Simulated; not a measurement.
# Te2Mo: lattice vibrations and screening, part 3 of 3

Aim: for Te2Mo, relax to small forces and stress, compute the phonons at Γ and, if it has a gap, its response to an electric field and read the electric field gradients at the nuclei.

DFT PBE+D3(BJ), scalar-relativistic, plane waves, PAW. The steps go on from the part before.

## (4) Field gradients

The input, input.yaml:

```yaml
crystal:
  lattice:
    - [3.463638305, 0.0, 0.0]
    - [0.0, 6.3495151588, 0.0]
    - [0.0, 0.0, 13.2654038074]
  atoms:
    - { symbol: Mo, position: [0.0, 0.602196934, 0.499021038] }
    - { symbol: Mo, position: [0.5, 0.397803066, 0.999021038] }
    - { symbol: Mo, position: [0.0, 0.0347155078, 0.0130509021] }
    - { symbol: Mo, position: [0.5, 0.9652844922, 0.5130509021] }
    - { symbol: Te, position: [0.0, 0.8582557374, 0.6611180312] }
    - { symbol: Te, position: [0.5, 0.1417442626, 0.1611180312] }
    - { symbol: Te, position: [0.0, 0.6454975398, 0.1126556995] }
    - { symbol: Te, position: [0.5, 0.3545024602, 0.6126556995] }
    - { symbol: Te, position: [0.0, 0.2942203458, 0.8510664491] }
    - { symbol: Te, position: [0.5, 0.7057796542, 0.3510664491] }
    - { symbol: Te, position: [0.0, 0.2133203344, 0.39890888] }
    - { symbol: Te, position: [0.5, 0.7866796656, 0.89890888] }
basis:
  ecutwfc: 420
kpoints:
  mp_grid: { grid: [10, 6, 4] }
hamiltonian:
  xc: pbe
  dispersion: d3bj
scf:
  occupations: { method: fermi_dirac, width: 0.15 }
output:
  forces: true
  stress: true
  eigenvalues: true
  efg: {}
checkpoint:
  read: start.run
  write: ck
  compress: false
  write_wavefunctions: false
  write_every: 100000
```

On the command line:

```bash
> dft run input.yaml --threads 8 --pin off --max-ram 22528MiB --backend cpu --events-out ev --progress --plain --runs-dir out
```

Log:

```text
Warning: RAYON_NUM_THREADS=8 ignored (pool sized by the plan → 8); use --threads N
band count auto-derived: 113 (N_el = 184.0; filled up to band 92; 111 by the electrons, moments and atoms)
Mo, Te: output.efg is read without spin–orbit coupling, which moves field gradients at and beside such atoms by some per cent and up to a factor of two; PAW files take it under magnetization.noncollinear and magnetization.spin_orbit
Engine: dft, aarch64-unknown-linux-gnu
Pseudopotentials: kind: paw
Pseudopotential: Mo, paw, valence charge 14, recommended cutoff 420 eV (normal), Mo.paw
Pseudopotential: Te, paw, valence charge 16, recommended cutoff 420 eV (normal), Te.paw
Functional definition: PBE
  parameter kappa = 0.804
  parameter beta = 0.06672455060314922
  exchange = pbe_x(kappa = kappa, mu = beta*pi^2/3)
  correlation = pbe_c(beta = beta)
Crystal: 12 atoms, lattice volume = 291.738 Å³
Basis set: ecut = 420 eV, 5687 PW (Γ), exchange–correlation on 48×90×180 points (8 copies of the dense FFT grid, shifted against one another)
Bands: 113, of which v1, the nominal top of the filled ones, is band 92 counted from 1 (91 counted from 0)
Symmetry: 4 space group operations
Space group: Pmn21 (ITA 31), of the structure as read, at distance tolerance 6.6e-5 Å
k-points: 72 of 240 (time reversal used)
Non-local potential: Mo, projectors of the file, l = 0: 3, l = 1: 2, l = 2: 2, l = 3: 1
Non-local potential: Te, projectors of the file, l = 0: 2, l = 1: 2, l = 2: 2, l = 3: 2
PAW form: soft (Blöchl's): semilocal exchange-correlation on the pseudo side does not see the compensation charge
PAW one-centre angular grid: Mo, 590 points (default); XC on 64 Gauss nodes
PAW one-centre angular grid: Te, 590 points (default); XC on 64 Gauss nodes
Initial density: read from a saved state, or passed on in memory by an earlier SCF of this step, an earlier step, the calling program or the single point that the run made first
Initial wavefunctions: pseudopotential atomic-orbital guess
Functional: x = pbe(κ = 0.804, μ = 0.2195149727645171), c = pbe(β = 0.06672455060314922)
iter 1 solved again at ethr=2.48e-7 eV; its pass at ethr=3.10e-3 eV (dr2=4.56e-4 eV) is discarded
SCF iter   1: F=—  HF=-75673.192259 eV  |F-HF|=—  |Δ(HF+E_count)|=         —  Δρ=7.69e-7  dr2=1.36e-9  ethr=2.48e-7  ⟨swp⟩=4.0  Hψ=50844  notcnv=0
eigensolver tolerance schedule: the retry pair's looser diagonalisation over-reported the residual by 335884.65 of it (diagonalisation noise at an unbounded share of the residual, at the tolerance the schedule requests for it); recorded, not acted on — ethr = c·dr2/N_el stays at c = 1.0e-1
preconditioner: auto → LDOS  [metal: Δε(μ)=0.029 eV  Ē_g=7.645 eV  σ=0.150 eV  W_gap=0.05  n_scr=84 (ndim 8)  ℏωp=18.4 eV  f_vac=0.012  D(μ)=4.45/eV (n_scr^D=16)  β→1.0]
SCF iter   2: F=—  HF=-75673.192265 eV  |F-HF|=—  |Δ(HF+E_count)|=   5.82e-6  Δρ=9.84e-7  dr2=3.65e-9  ethr=1.00e-12  ⟨swp⟩=10.4  Hψ=38813  notcnv=0
SCF iter   3: F=-75673.192265 eV  HF=-75673.192265 eV  |F-HF|=2.33e-10  |Δ(HF+E_count)|=   1.06e-9  Δρ=4.67e-7  dr2=3.81e-10  ethr=1.00e-12  ⟨swp⟩=1.0  Hψ=23534  notcnv=0
SCF 1 converged in 3 iterations: F = -75673.192265 eV  dr2 = 3.81e-10
SCF converged after 3 iterations
Free energy (F): -75673.192265 eV
Harris-Foulkes:  -75673.192265 eV  (|F-HF|=2.33e-10)
Internal energy: -75672.853873 eV  (E = F + TS)
E sigma→0 (E₀):  -75673.023069 eV
Entropy (-TS):   -0.338391 eV (-28.199 meV/atom)
Fermi energy:    13.267656 eV
--- Per-component energies (eV) ---
  E_band       = -2204.036654
  E_kinetic    = 3220.991628
  E_local      = -14002.841476  (includes V_loc(G=0)·N_el)
  E_nonlocal   = -1906.174758
  E_hartree    = 7930.077983
  E_xc         = -1733.168563
  E_vxc        = -1756.118125  (∫ρ·V_xc dr)
  E_paw        = -50107.363763  (= ΣΔE_a)
  E_vpaw       = -3620.045932  (= ΣTr[D̂ρ^β])
  E_aug_tail   = -0.001249  (compensation charges beyond the density's cutoff)
  E_ewald      = -19067.762552
  E_disp       = -6.611122  (pairwise vdW)
  E_smearing   = -0.338391  (= −TS)
  E_closure    = 0.000000  (closes the sum)
  Σ components = -75673.192265   (vs F -75673.192265, Δ=0.00e0)
--- Forces (eV/Å), atoms counted from 1 ---
  atom   1  Mo    -0.00000000     0.00013144     0.00075723
  atom   2  Mo     0.00000000    -0.00013144     0.00075723
  atom   3  Mo    -0.00000000    -0.00007639    -0.00054627
  atom   4  Mo     0.00000000     0.00007639    -0.00054627
  atom   5  Te    -0.00000000    -0.00011403     0.00018460
  atom   6  Te     0.00000000     0.00011403     0.00018460
  atom   7  Te     0.00000000    -0.00003616     0.00011499
  atom   8  Te    -0.00000000     0.00003616     0.00011499
  atom   9  Te    -0.00000000    -0.00006631    -0.00040896
  atom  10  Te     0.00000000     0.00006631    -0.00040896
  atom  11  Te     0.00000000    -0.00037778    -0.00010152
  atom  12  Te    -0.00000000     0.00037778    -0.00010152
  max |Σ_I F_I| component: 1.25e-7 eV/Å
--- Stress (GPa, compression-positive) ---
        0.001467      -0.000000      -0.000000
       -0.000000      -0.001012      -0.000000
       -0.000000      -0.000000      -0.002429
  P = ⅓ Tr σ = -0.0007 GPa (-0.007 kbar)
--- PAW observables at the nuclei: V_zz in 10²¹ V/m², potentials from the cell's mean, atoms counted from 1 ---
  atom   1  Mo V_zz =    -6.670933   η = 0.8511   by run symmetry: allowed
            electrostatic potential = -6354.948614 V   contact ρ = none
  atom   2  Mo V_zz =    -6.670933   η = 0.8511   by run symmetry: allowed
            electrostatic potential = -6354.948614 V   contact ρ = none
  atom   3  Mo V_zz =    -6.438242   η = 0.8276   by run symmetry: allowed
            electrostatic potential = -6354.939205 V   contact ρ = none
  atom   4  Mo V_zz =    -6.438242   η = 0.8276   by run symmetry: allowed
            electrostatic potential = -6354.939205 V   contact ρ = none
  atom   5  Te V_zz =   -13.876722   η = 0.6726   by run symmetry: allowed
            electrostatic potential = -8652.288034 V   contact ρ = none
  atom   6  Te V_zz =   -13.876722   η = 0.6726   by run symmetry: allowed
            electrostatic potential = -8652.288034 V   contact ρ = none
  atom   7  Te V_zz =   +17.850258   η = 0.2408   by run symmetry: allowed
            electrostatic potential = -8652.305382 V   contact ρ = none
  atom   8  Te V_zz =   +17.850258   η = 0.2408   by run symmetry: allowed
            electrostatic potential = -8652.305382 V   contact ρ = none
  atom   9  Te V_zz =   -12.546405   η = 0.9562   by run symmetry: allowed
            electrostatic potential = -8652.277190 V   contact ρ = none
  atom  10  Te V_zz =   -12.546405   η = 0.9562   by run symmetry: allowed
            electrostatic potential = -8652.277190 V   contact ρ = none
  atom  11  Te V_zz =   +16.982747   η = 0.1710   by run symmetry: allowed
            electrostatic potential = -8652.302319 V   contact ρ = none
  atom  12  Te V_zz =   +16.982747   η = 0.1710   by run symmetry: allowed
            electrostatic potential = -8652.302319 V   contact ρ = none
--- Band table (eV; the first three rows and the last of 72) ---
  k-point 0: bands = ["-47.8111", "-47.8111", "-47.7522", "-47.7522", "-23.8448", "-23.8440", "-23.8323", "-23.8323", "-23.8314", "-23.8313", "-23.8218", "-23.8211", "-23.8069", "-23.8062", "-23.7950", "-23.7930", "-23.7927", "-23.7925", "-23.7888", "-23.7886", "-23.7824", "-23.7824", "-23.7777", "-23.7770", "-23.7766", "-23.7748", "-23.7707", "-23.7693", "-23.7678", "-23.7666", "-23.7662", "-23.7658", "-23.7499", "-23.7498", "-23.7385", "-23.7384", "-23.7150", "-23.7147", "-23.7069", "-23.7068", "-23.7004", "-23.6999", "-23.6953", "-23.6951", "-22.0657", "-22.0657", "-21.9616", "-21.9615", "-21.9579", "-21.9579", "-21.8078", "-21.8076", "-21.8010", "-21.8010", "-21.6529", "-21.6529", "-0.1634", "0.3246", "0.7373", "1.5232", "1.7059", "1.9477", "2.0269", "2.3447", "7.1109", "7.2367", "7.5848", "7.9489", "8.5249", "8.8190", "8.9170", "9.1038", "9.4870", "10.6062", "10.6095", "10.6903", "10.7370", "10.7611", "11.0597", "11.1348", "11.2470", "11.4244", "11.7959", "11.9675", "12.2121", "12.4492", "12.6337", "12.7950", "12.9052", "13.0569", "13.3939", "13.6672", "13.6716", "13.9033", "14.0677", "14.2071", "14.3427", "15.0748", "15.1603", "15.1942", "15.5112", "16.0426", "16.0561", "16.2103", "16.2398", "16.4690", "16.6739", "16.9588", "17.7516", "17.8484", "18.3589", "18.6695", "19.0178"]
  k-point 1: bands = ["-47.8111", "-47.8111", "-47.7522", "-47.7522", "-23.8447", "-23.8441", "-23.8321", "-23.8321", "-23.8315", "-23.8314", "-23.8217", "-23.8212", "-23.8068", "-23.8063", "-23.7947", "-23.7929", "-23.7929", "-23.7928", "-23.7888", "-23.7886", "-23.7824", "-23.7824", "-23.7774", "-23.7771", "-23.7765", "-23.7751", "-23.7705", "-23.7695", "-23.7676", "-23.7667", "-23.7662", "-23.7659", "-23.7499", "-23.7499", "-23.7385", "-23.7385", "-23.7149", "-23.7147", "-23.7068", "-23.7068", "-23.7004", "-23.7000", "-23.6952", "-23.6951", "-22.0657", "-22.0657", "-21.9616", "-21.9615", "-21.9579", "-21.9579", "-21.8077", "-21.8077", "-21.8010", "-21.8010", "-21.6529", "-21.6529", "-0.1208", "0.1876", "0.9182", "1.4520", "1.7095", "1.8068", "2.1620", "2.3278", "7.1639", "7.3682", "7.4738", "8.0375", "8.3381", "8.4365", "9.0097", "9.3310", "9.6834", "10.6281", "10.6981", "10.7081", "10.7230", "10.7233", "10.7430", "11.2876", "11.3109", "11.3634", "11.7974", "11.9061", "12.2615", "12.4887", "12.5894", "12.6179", "13.0866", "13.1606", "13.3230", "13.6406", "13.6869", "13.8298", "14.0904", "14.1890", "14.4912", "15.0860", "15.1132", "15.1944", "15.4329", "15.6734", "16.1700", "16.3244", "16.4489", "16.4829", "16.6138", "16.8324", "17.9361", "17.9662", "18.3957", "18.5883", "19.0360"]
  k-point 2: bands = ["-47.8111", "-47.8111", "-47.7522", "-47.7522", "-23.8444", "-23.8444", "-23.8318", "-23.8318", "-23.8318", "-23.8318", "-23.8214", "-23.8214", "-23.8066", "-23.8066", "-23.7939", "-23.7939", "-23.7929", "-23.7929", "-23.7887", "-23.7887", "-23.7824", "-23.7824", "-23.7771", "-23.7771", "-23.7759", "-23.7759", "-23.7699", "-23.7699", "-23.7672", "-23.7672", "-23.7660", "-23.7660", "-23.7499", "-23.7499", "-23.7385", "-23.7385", "-23.7148", "-23.7148", "-23.7068", "-23.7068", "-23.7002", "-23.7002", "-23.6952", "-23.6952", "-22.0657", "-22.0657", "-21.9616", "-21.9616", "-21.9579", "-21.9579", "-21.8077", "-21.8077", "-21.8010", "-21.8010", "-21.6529", "-21.6529", "0.0027", "0.0027", "1.2168", "1.2168", "1.7288", "1.7288", "2.2713", "2.2713", "7.2979", "7.2979", "7.7396", "7.7396", "8.2724", "8.2724", "9.1837", "9.1837", "10.2286", "10.2286", "10.6756", "10.6756", "10.7178", "10.7178", "11.0004", "11.0004", "11.4140", "11.4140", "11.8203", "11.8203", "12.3922", "12.3922", "12.5656", "12.5656", "13.1842", "13.1842", "13.4630", "13.4630", "13.7422", "13.7422", "14.1421", "14.1421", "14.7826", "14.7826", "15.2941", "15.2941", "15.3189", "15.3189", "16.4301", "16.4301", "16.5054", "16.5054", "16.5582", "16.5582", "18.1648", "18.1648", "18.4274", "18.4274", "18.9116"]
  k-point 71: bands = ["-47.7773", "-47.7773", "-47.7744", "-47.7744", "-23.8466", "-23.8466", "-23.8363", "-23.8363", "-23.8159", "-23.8159", "-23.8155", "-23.8155", "-23.8064", "-23.8064", "-23.8038", "-23.8038", "-23.7881", "-23.7881", "-23.7836", "-23.7836", "-23.7801", "-23.7801", "-23.7795", "-23.7795", "-23.7720", "-23.7720", "-23.7659", "-23.7659", "-23.7614", "-23.7614", "-23.7600", "-23.7600", "-23.7517", "-23.7517", "-23.7500", "-23.7500", "-23.7105", "-23.7105", "-23.7084", "-23.7084", "-23.6979", "-23.6979", "-23.6954", "-23.6954", "-22.0971", "-22.0971", "-22.0897", "-22.0897", "-21.8824", "-21.8824", "-21.8790", "-21.8790", "-21.7111", "-21.7111", "-21.7110", "-21.7110", "2.0893", "2.0893", "2.1966", "2.1966", "2.4483", "2.4483", "2.4903", "2.4903", "7.1661", "7.1661", "7.2184", "7.2184", "8.1442", "8.1442", "8.2468", "8.2468", "9.5115", "9.5115", "9.7220", "9.7220", "10.4813", "10.4813", "10.5260", "10.5260", "10.8883", "10.8883", "10.9608", "10.9608", "11.2605", "11.2605", "11.3951", "11.3951", "12.1393", "12.1393", "12.2272", "12.2272", "14.2381", "14.2381", "14.3348", "14.3348", "14.8579", "14.8579", "14.9584", "14.9584", "15.3462", "15.3462", "15.5344", "15.5344", "16.4590", "16.4590", "16.6391", "16.6391", "17.8350", "17.8350", "17.9305", "17.9305", "18.3694"]
```

It took 51 s on 8 threads of Arm Neoverse N1, shared host; peak memory 2.6 GiB.

One row a distinct site:

```tsv
atom	V_zz (10²¹ V/m²)	η
Mo1	-6.67	0.85
Mo3	-6.44	0.83
Te5	-13.88	0.67
Te7	17.85	0.24
Te9	-12.55	0.96
Te11	16.98	0.17
```

## (5) Outcome

What follows sums up all 3 parts.

| quantity | value |
| --- | --- |
| optical modes at Γ | 15 to 270 cm⁻¹ |
| largest V_zz, in size | 17.85 ×10²¹ V/m² at Te |

What this shows: No zone-centre mode is imaginary. That tests stability at Γ alone. Measured lines, each beside the nearest calculated frequency (matched by position alone): 77 measured, 78 calculated; 112 measured, 112 calculated; 128 measured, 128 calculated; 165 measured, 164 calculated cm⁻¹; the first is 77 cm⁻¹ (150 K; “Raman signatures of inversion symmetry breaking and structural phase transition in type-II Weyl semimetal MoTe2”, 2016, arxiv:1606.05071). Te7 feels the strongest gradient, 17.85 ×10²¹ V/m². η reaches 0.96, at a site without such an axis as would force it to zero. Spin-orbit coupling is left out, which matters for gradients at heavy nuclei. The runs treat Te without spin-orbit coupling. In a metal such response values depend on mesh and smearing, which were not converged here.
